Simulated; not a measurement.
# CoH+ (doublet): one geometry, many settings

What do other methods and options give for CoH+ (doublet) at this geometry, and how long do they take?

Program: an electronic-structure code, Gaussian basis. Level of theory: the settings change from run to run. These are calculated values, not measurements.

17 further runs of the same task are left out: 2 for a known fault of the program, 4 that didn't finish, 11 set aside as unsound or not needed.

### 1 The system

The geometry is a PBE0/def2-TZVP stationary point (not a proven minimum) of the parent state, kept for this charge and spin.

2 atoms, charge 1, spin multiplicity 2.

Atoms are counted from 1 here; the program's logs count them from 0.

Bond lengths: Co1–H2 1.524 Å.

### 2 CCSD on ROHF/def2-SVP

Contents of in.yaml:

```yaml
crystal:
  periodic: [false, false, false]
  atoms:
    - {symbol: Co, position_ang: [0.000000, 0.000000, 0.000000]}
    - {symbol: H, position_ang: [0.000000, 0.000000, 1.524200]}
basis:
  gaussian: {orbitals: def2-SVP}
total_charge: 1
magnetization: {spin_polarized: false, initial_magnetization: 1}
correlation: {method: ccsd, electrons: outside_noble_gas}
scf: {omitted_lower_state_checks: [cluster_reference]}
```

Started as:

```console
> dft run in.yaml --threads 1 --pin off --events-out ev --progress --plain --max-ram 2393MiB
```

Output:

```text
Functional definition: HF
  name "HF"
  cite "Fock, Z. Phys. 61, 126 (1930) doi:10.1007/BF01340294"
  parent pbe
  exchange = exact_x
  correlation = 0
these checks for a lower state are left out or cut short: cluster_reference
385 factors; integrals over basis functions are off by at most 9.8e-4 eV
mean field evaluation 1: about -37555.5704 eV, gradient 1.2e2 eV
mean field evaluation 2: about -37555.6215 eV, gradient 1.2e2 eV
mean field evaluation 4: about -37586.3514 eV, gradient 2.7e1 eV
mean field evaluation 8: about -37588.9305 eV, gradient 2.5e0 eV
mean field evaluation 16: about -37589.0573 eV, gradient 4.2e-4 eV
mean field evaluation 32: about -37589.7884 eV, gradient 1.3e-6 eV
mean field evaluation 64: about -37588.0400 eV, gradient 8.5e-1 eV
mean field evaluation 96: about -37588.2556 eV, gradient 1.7e0 eV
mean field evaluation 128: about -37589.5214 eV, gradient 5.2e0 eV
mean field evaluation 160: about -37589.7869 eV, gradient 8.8e-2 eV
mean field evaluation 192: about -37588.0373 eV, gradient 6.5e-1 eV
mean field evaluation 224: about -37586.1799 eV, gradient 3.4e1 eV
mean field evaluation 256: about -37588.0053 eV, gradient 1.5e0 eV
mean field evaluation 288: about -37588.0695 eV, gradient 3.7e-2 eV
mean field evaluation 320: about -37589.7722 eV, gradient 1.1e0 eV
mean field -37589.78842189 eV, -1381.3992452306 hartree, gradient 1.6e-6 eV, S^2 0.750000; 18 other end points of the search recorded, 0 dependent functions left out
9 core orbitals not correlated: weight in the atoms' cores, before any rotation towards them, 1.000 or more for the frozen orbitals, at most 0.000 for the correlated occupied ones
reference -37589.78842189 eV, -1381.3992452306 hartree; 5, 4 occupied and 22, 23 virtual orbitals, 385 factors
second order -4.81965954 eV of doubles, -0.00625082 eV of singles
cycle   1  -4.81307323 eV  change    1.3e-2 eV  update   1.1e-1
cycle   2  -5.19440101 eV  change   -3.8e-1 eV  update   6.4e-2
cycle   3  -5.51372457 eV  change   -3.2e-1 eV  update   6.0e-2
cycle   4  -5.61714955 eV  change   -1.0e-1 eV  update   3.2e-2
cycle   5  -5.71813839 eV  change   -1.0e-1 eV  update   1.9e-2
cycle   6  -5.71552734 eV  change    2.6e-3 eV  update   7.9e-3
cycle   7  -5.72407335 eV  change   -8.5e-3 eV  update   5.1e-3
cycle   8  -5.73324725 eV  change   -9.2e-3 eV  update   3.4e-3
cycle   9  -5.73037340 eV  change    2.9e-3 eV  update   1.4e-3
cycle  10  -5.73151749 eV  change   -1.1e-3 eV  update   6.5e-4
cycle  11  -5.73120742 eV  change    3.1e-4 eV  update   5.1e-4
cycle  12  -5.73156160 eV  change   -3.5e-4 eV  update   3.5e-4
cycle  13  -5.73145558 eV  change    1.1e-4 eV  update   1.5e-4
cycle  14  -5.73146419 eV  change   -8.6e-6 eV  update   7.0e-5
cycle  15  -5.73137547 eV  change    8.9e-5 eV  update   4.5e-5
cycle  16  -5.73138501 eV  change   -9.5e-6 eV  update   2.7e-5
cycle  17  -5.73139482 eV  change   -9.8e-6 eV  update   2.0e-5
cycle  18  -5.73140151 eV  change   -6.7e-6 eV  update   1.5e-5
cycle  19  -5.73139653 eV  change    5.0e-6 eV  update   8.5e-6
WARN: the results are in doubt because among natural orbitals full CI differs from the method by -0.129 eV
Total energy: -37595.51981841 eV, -1381.6098701681 hartree
In doubt: among natural orbitals full CI differs from the method by -0.129 eV
Checks for a lower state left out: cluster_reference
```

It took 8 s on 1 thread of AMD EPYC, shared host.

From the report: correlation -5.7314 eV; T1 0.116; largest double amplitude 0.15. The program marks this result as in doubt; its last lines say why.

### 3 HF/STO-3G

Contents of in.yaml:

```yaml
crystal:
  periodic: [false, false, false]
  atoms:
    - {symbol: Co, position_ang: [0.000000, 0.000000, 0.000000]}
    - {symbol: H, position_ang: [0.000000, 0.000000, 1.524200]}
basis:
  gaussian: {orbitals: STO-3G}
total_charge: 1
magnetization: {spin_polarized: false, initial_magnetization: 1}
hamiltonian: {xc: hf}
output: {orbitals: {seedname: orbitals}}
```

The command is unchanged.

Output:

```text
Functional definition: HF
  name "HF"
  cite "Fock, Z. Phys. 61, 126 (1930) doi:10.1007/BF01340294"
  parent pbe
  exchange = exact_x
  correlation = 0
161 factors; integrals over basis functions are off by at most 2.6e-3 eV
mean field evaluation 1: about -37181.2798 eV, gradient 9.5e0 eV
mean field evaluation 2: about -37181.2920 eV, gradient 9.5e0 eV
mean field evaluation 4: about -37182.0742 eV, gradient 8.5e-1 eV
mean field evaluation 8: about -37182.0793 eV, gradient 6.0e-2 eV
mean field evaluation 16: about -37182.1669 eV, gradient 2.9e0 eV
mean field evaluation 32: about -37185.5787 eV, gradient 3.1e-2 eV
mean field evaluation 64: about -37185.4696 eV, gradient 2.6e-1 eV
mean field evaluation 96: about -37185.2944 eV, gradient 3.9e-1 eV
mean field evaluation 128: about -37184.8020 eV, gradient 3.9e0 eV
mean field evaluation 160: about -37182.0621 eV, gradient 2.3e-1 eV
mean field evaluation 192: about -37182.6600 eV, gradient 2.5e0 eV
mean field -37185.57695803 eV, -1366.5447479183 hartree, gradient 7.8e-6 eV, S^2 0.750000; 8 other end points of the search recorded, 0 dependent functions left out
reference -37185.57695803 eV, -1366.5447479183 hartree; 14, 13 occupied and 5, 6 virtual orbitals, 161 factors
Total energy: -37185.57695803 eV, -1366.5447479183 hartree
```

Wall time 1.6 s (1 thread of AMD EPYC, shared host).

### 4 MRCISD+Q(relaxed)(5,5)/def2-SVP

Contents of in.yaml:

```yaml
crystal:
  periodic: [false, false, false]
  atoms:
    - {symbol: Co, position_ang: [0.000000, 0.000000, 0.000000]}
    - {symbol: H, position_ang: [0.000000, 0.000000, 1.524200]}
basis:
  gaussian: {orbitals: def2-SVP}
total_charge: 1
magnetization: {spin_polarized: false, initial_magnetization: 1}
correlation: {method: fic_mrcisd_q_relaxed, electrons: outside_noble_gas, active_space: {window: {electrons: 5, orbitals: 5}}}
```

Same command.

Output:

```text
Functional definition: HF
  name "HF"
  cite "Fock, Z. Phys. 61, 126 (1930) doi:10.1007/BF01340294"
  parent pbe
  exchange = exact_x
  correlation = 0
385 factors; integrals over basis functions are off by at most 9.8e-4 eV
mean field evaluation 1: about -37555.5704 eV, gradient 1.2e2 eV
mean field evaluation 2: about -37555.6215 eV, gradient 1.2e2 eV
mean field evaluation 4: about -37586.3514 eV, gradient 2.7e1 eV
mean field evaluation 8: about -37588.9305 eV, gradient 2.5e0 eV
mean field evaluation 16: about -37589.0573 eV, gradient 4.2e-4 eV
mean field evaluation 32: about -37589.7884 eV, gradient 1.3e-6 eV
mean field evaluation 64: about -37588.0400 eV, gradient 8.5e-1 eV
mean field evaluation 96: about -37588.2556 eV, gradient 1.7e0 eV
mean field evaluation 128: about -37589.5214 eV, gradient 5.2e0 eV
mean field evaluation 160: about -37589.7869 eV, gradient 8.8e-2 eV
mean field evaluation 192: about -37588.0373 eV, gradient 6.5e-1 eV
mean field evaluation 224: about -37586.1799 eV, gradient 3.4e1 eV
mean field evaluation 256: about -37588.0053 eV, gradient 1.5e0 eV
mean field evaluation 288: about -37588.0695 eV, gradient 3.7e-2 eV
mean field evaluation 320: about -37589.7722 eV, gradient 1.1e0 eV
mean field -37589.78842189 eV, -1381.3992452306 hartree, gradient 1.6e-6 eV, S^2 0.750000; 18 other end points of the search recorded, 0 dependent functions left out
reference -37589.78842189 eV, -1381.3992452306 hartree; 14, 13 occupied and 22, 23 virtual orbitals, 385 factors
state -37591.02721438 eV, -1381.4447700152 hartree
contracted CI cycle   1: correlation 0.00000000 eV, 0.0000000000 hartree, residual 2.81e1 eV
contracted CI cycle   2: correlation -4.31672903 eV, -0.1586368658 hartree, residual 3.97e0 eV
contracted CI cycle   3: correlation -4.46595954 eV, -0.1641209860 hartree, residual 1.49e0 eV
contracted CI cycle   4: correlation -4.49206059 eV, -0.1650801819 hartree, residual 9.43e-1 eV
contracted CI cycle   5: correlation -4.50424157 eV, -0.1655278245 hartree, residual 5.91e-1 eV
contracted CI cycle   6: correlation -4.50985910 eV, -0.1657342651 hartree, residual 4.53e-1 eV
contracted CI cycle   7: correlation -4.51302071 eV, -0.1658504521 hartree, residual 1.96e-1 eV
contracted CI cycle   8: correlation -4.51377512 eV, -0.1658781760 hartree, residual 1.31e-1 eV
contracted CI cycle   9: correlation -4.51410346 eV, -0.1658902425 hartree, residual 8.68e-2 eV
contracted CI cycle  10: correlation -4.51422679 eV, -0.1658947749 hartree, residual 4.96e-2 eV
contracted CI cycle  11: correlation -4.51425602 eV, -0.1658958488 hartree, residual 2.72e-2 eV
contracted CI cycle  12: correlation -4.51426764 eV, -0.1658962759 hartree, residual 1.47e-2 eV
contracted CI cycle  13: correlation -4.51427089 eV, -0.1658963954 hartree, residual 9.92e-3 eV
contracted CI cycle  14: correlation -4.51427226 eV, -0.1658964456 hartree, residual 7.13e-3 eV
contracted CI cycle  15: correlation -4.51427316 eV, -0.1658964788 hartree, residual 4.86e-3 eV
contracted CI cycle  16: correlation -4.51427368 eV, -0.1658964979 hartree, residual 3.23e-3 eV
contracted CI cycle  17: correlation -4.51427385 eV, -0.1658965041 hartree, residual 1.51e-3 eV
contracted CI cycle  18: correlation -4.51427389 eV, -0.1658965056 hartree, residual 8.57e-4 eV
state -37591.02721438 eV, -1381.4447700152 hartree; corrected -37595.74328063 eV, -1381.6180822531 hartree
Total energy: -37595.74328063 eV, -1381.6180822531 hartree
```

Run time: 26 s. Hardware: 1 thread of AMD EPYC, shared host.

From the report: 52 determinants; active occupations 1.99, 1.86, 1.00, 0.15, 0.01.

### 5 NEVPT4(SD)(3,7)/6-31G*

Contents of in.yaml:

```yaml
crystal:
  periodic: [false, false, false]
  atoms:
    - {symbol: Co, position_ang: [0.000000, 0.000000, 0.000000]}
    - {symbol: H, position_ang: [0.000000, 0.000000, 1.524200]}
basis:
  gaussian: {orbitals: "6-31G*"}
total_charge: 1
magnetization: {spin_polarized: false, initial_magnetization: 1}
correlation: {method: fic_nevpt4_sd, electrons: outside_noble_gas, active_space: {window: {electrons: 3, orbitals: 7}}}
```

The command is unchanged.

Output:

```text
Functional definition: HF
  name "HF"
  cite "Fock, Z. Phys. 61, 126 (1930) doi:10.1007/BF01340294"
  parent pbe
  exchange = exact_x
  correlation = 0
359 factors; integrals over basis functions are off by at most 6.8e-4 eV
mean field evaluation 1: about -37554.3468 eV, gradient 1.4e2 eV
mean field evaluation 2: about -37554.3557 eV, gradient 1.4e2 eV
mean field evaluation 4: about -37569.9376 eV, gradient 9.4e1 eV
mean field evaluation 8: about -37589.3360 eV, gradient 5.8e-1 eV
mean field evaluation 16: about -37589.3410 eV, gradient 2.7e-5 eV
mean field evaluation 32: about -37572.2906 eV, gradient 7.2e1 eV
mean field evaluation 64: about -37588.8750 eV, gradient 4.8e-1 eV
mean field evaluation 96: about -37588.6389 eV, gradient 8.7e-2 eV
mean field evaluation 128: about -37589.1876 eV, gradient 7.6e-1 eV
mean field evaluation 160: about -37588.7838 eV, gradient 4.7e-1 eV
mean field evaluation 192: about -37583.5191 eV, gradient 4.1e1 eV
mean field evaluation 224: about -37579.8764 eV, gradient 9.3e-1 eV
mean field evaluation 256: about -37588.6654 eV, gradient 7.4e-2 eV
mean field evaluation 288: about -37589.3410 eV, gradient 8.0e-7 eV
mean field -37589.34101285 eV, -1381.3828032520 hartree, gradient 2.4e-6 eV, S^2 0.750000; 21 other end points of the search recorded, 0 dependent functions left out
reference -37589.34101285 eV, -1381.3828032520 hartree; 14, 13 occupied and 24, 25 virtual orbitals, 359 factors
state -37590.14906741 eV, -1381.4124987093 hartree
state -37590.14906741 eV, -1381.4124987093 hartree; corrected -37594.00883595 eV, -1381.5543425869 hartree
Total energy: -37594.00883595 eV, -1381.5543425869 hartree
```

Wall time 34 s (1 thread of AMD EPYC, shared host).

From the report: 96 determinants; active occupations 1.94, 1.00, 0.05, 0.01, 0.00, 0.00, 0.00.

### 6 BCCD/def2-SVP

Contents of in.yaml:

```yaml
crystal:
  periodic: [false, false, false]
  atoms:
    - {symbol: Co, position_ang: [0.000000, 0.000000, 0.000000]}
    - {symbol: H, position_ang: [0.000000, 0.000000, 1.524200]}
basis:
  gaussian: {orbitals: def2-SVP}
total_charge: 1
magnetization: {spin_polarized: true, initial_magnetization: 1}
hamiltonian: {xc: {name: PBE0}}
correlation: {method: bccd, electrons: all, diis_vectors: 4}
```

Launched as before.

Output:

```text
Functional definition: PBE0
  name "PBE0"
  cite "Adamo & Barone, J. Chem. Phys. 110, 6158 (1999) doi:10.1063/1.478522"
  cite "Perdew, Burke & Ernzerhof, Phys. Rev. Lett. 77, 3865 (1996) doi:10.1103/PhysRevLett.77.3865"
  parent pbe
  parameter a = 0.25
  parameter kappa = 0.804
  parameter beta = 0.06672455060314922
  exchange = (1 - a)*pbe_x(kappa = kappa, mu = beta*pi^2/3) + a*exact_x
  correlation = pbe_c(beta = beta)
385 factors; integrals over basis functions are off by at most 9.8e-4 eV
mean field evaluation 1: about -37575.1034 eV, gradient 1.1e2 eV
mean field evaluation 2: about -37575.1316 eV, gradient 1.1e2 eV
mean field evaluation 4: about -37580.2390 eV, gradient 9.9e1 eV
mean field evaluation 8: about -37621.0983 eV, gradient 1.2e0 eV
mean field evaluation 16: about -37621.1714 eV, gradient 4.4e-1 eV
mean field evaluation 32: about -37621.4499 eV, gradient 2.9e-2 eV
mean field evaluation 64: about -37621.3309 eV, gradient 7.9e-3 eV
mean field evaluation 96: about -37621.4427 eV, gradient 5.4e-1 eV
mean field evaluation 128: about -37621.4503 eV, gradient 6.4e-2 eV
mean field evaluation 160: about -37621.4496 eV, gradient 1.2e-1 eV
mean field evaluation 192: about -37621.4499 eV, gradient 3.3e-2 eV
mean field evaluation 224: about -37621.4484 eV, gradient 5.9e-2 eV
mean field evaluation 256: about -37597.0392 eV, gradient 1.6e1 eV
mean field evaluation 288: about -37621.4499 eV, gradient 7.9e-2 eV
mean field evaluation 320: about -37621.4499 eV, gradient 2.8e-2 eV
mean field evaluation 352: about -37621.3935 eV, gradient 1.4e0 eV
mean field -37621.45049051 eV, -1382.5628047913 hartree, gradient 2.1e-8 eV, S^2 1.756796; 20 other end points of the search recorded, 0 dependent functions left out
reference -37590.10774008 eV, -1381.4109799579 hartree; 14, 13 occupied and 22, 23 virtual orbitals, 385 factors
second order -9.03487414 eV of doubles, -0.18859843 eV of singles
cycle   1  -8.53332650 eV  change    6.9e-1 eV  update   9.0e-2
cycle   2  -8.86058061 eV  change   -3.3e-1 eV  update   4.7e-2
cycle   3  -8.95664032 eV  change   -9.6e-2 eV  update   2.7e-2
cycle   4  -9.00740101 eV  change   -5.1e-2 eV  update   2.1e-2
cycle   5  -9.06164759 eV  change   -5.4e-2 eV  update   1.6e-2
cycle   6  -9.08567279 eV  change   -2.4e-2 eV  update   1.1e-2
cycle   7  -9.11524368 eV  change   -3.0e-2 eV  update   8.7e-3
cycle   8  -9.15829395 eV  change   -4.3e-2 eV  update   6.8e-3
cycle   9  -9.16623365 eV  change   -7.9e-3 eV  update   3.9e-3
cycle  10  -9.17993695 eV  change   -1.4e-2 eV  update   2.6e-3
cycle  11  -9.17692647 eV  change    3.0e-3 eV  update   1.6e-3
cycle  12  -9.17707053 eV  change   -1.4e-4 eV  update   1.2e-3
cycle  13  -9.17658110 eV  change    4.9e-4 eV  update   9.3e-4
cycle  14  -9.17577930 eV  change    8.0e-4 eV  update   8.0e-4
cycle  15  -9.17551834 eV  change    2.6e-4 eV  update   6.7e-4
cycle  16  -9.17498955 eV  change    5.3e-4 eV  update   4.8e-4
cycle  17  -9.17527316 eV  change   -2.8e-4 eV  update   3.3e-4
cycle  18  -9.17532029 eV  change   -4.7e-5 eV  update   2.6e-4
cycle  19  -9.17556333 eV  change   -2.4e-4 eV  update   1.9e-4
cycle  20  -9.17575976 eV  change   -2.0e-4 eV  update   1.4e-4
cycle  21  -9.17597169 eV  change   -2.1e-4 eV  update   1.1e-4
cycle  22  -9.17618882 eV  change   -2.2e-4 eV  update   8.0e-5
cycle  23  -9.17624035 eV  change   -5.2e-5 eV  update   5.4e-5
cycle  24  -9.17638386 eV  change   -1.4e-4 eV  update   4.4e-5
cycle  25  -9.17650083 eV  change   -1.2e-4 eV  update   3.2e-5
cycle  26  -9.17655647 eV  change   -5.6e-5 eV  update   1.8e-5
cycle  27  -9.17660225 eV  change   -4.6e-5 eV  update   1.3e-5
cycle  28  -9.17663672 eV  change   -3.4e-5 eV  update   9.0e-6
cycle  29  -9.17665718 eV  change   -2.0e-5 eV  update   5.7e-6
WARN: the results are in doubt because among natural orbitals the method converges to other amplitudes
Total energy: -37599.28439727 eV, -1381.7482158892 hartree
In doubt: among natural orbitals the method converges to other amplitudes
```

Wall time 70 s (1 thread of AMD EPYC, shared host).

From the report: ⟨S²⟩ of the determinant 1.757 (pure doublet: 0.75); correlation -9.1767 eV; largest double amplitude 0.12. The determinant is far from a pure spin state, so its energy mixes those of several spin states (harmless only where they are near-degenerate, as at dissociation). The program marks this result as in doubt; its last lines say why.

### 7 The runs in one table

 † marks a result that the program doubts.

```csv
level,correlated,functions,energy (eV),time
CCSD on ROHF/def2-SVP †,outside noble gas,36,-37595.5198,8 s
HF/STO-3G,,19,-37185.5770,1.6 s
"MRCISD+Q(relaxed)(5,5)/def2-SVP",outside noble gas,36,-37595.7433,26 s
"NEVPT4(SD)(3,7)/6-31G*",outside noble gas,38,-37594.0088,34 s
BCCD/def2-SVP (on PBE0 orbitals) †,all,36,-37599.2844,70 s
```

### 8 Outcome

| quantity | value |
| --- | --- |
| runs | 5 |
| quickest | HF/STO-3G, 1.6 s |
| slowest | BCCD/def2-SVP (on PBE0 orbitals) †, 70 s |

What this shows: Total energies in different bases, with other cores or another treatment of relativity can't be set against each other. BCCD/def2-SVP (on PBE0 orbitals) † took 43 times as long as HF/STO-3G; the jobs differ in more than the method.
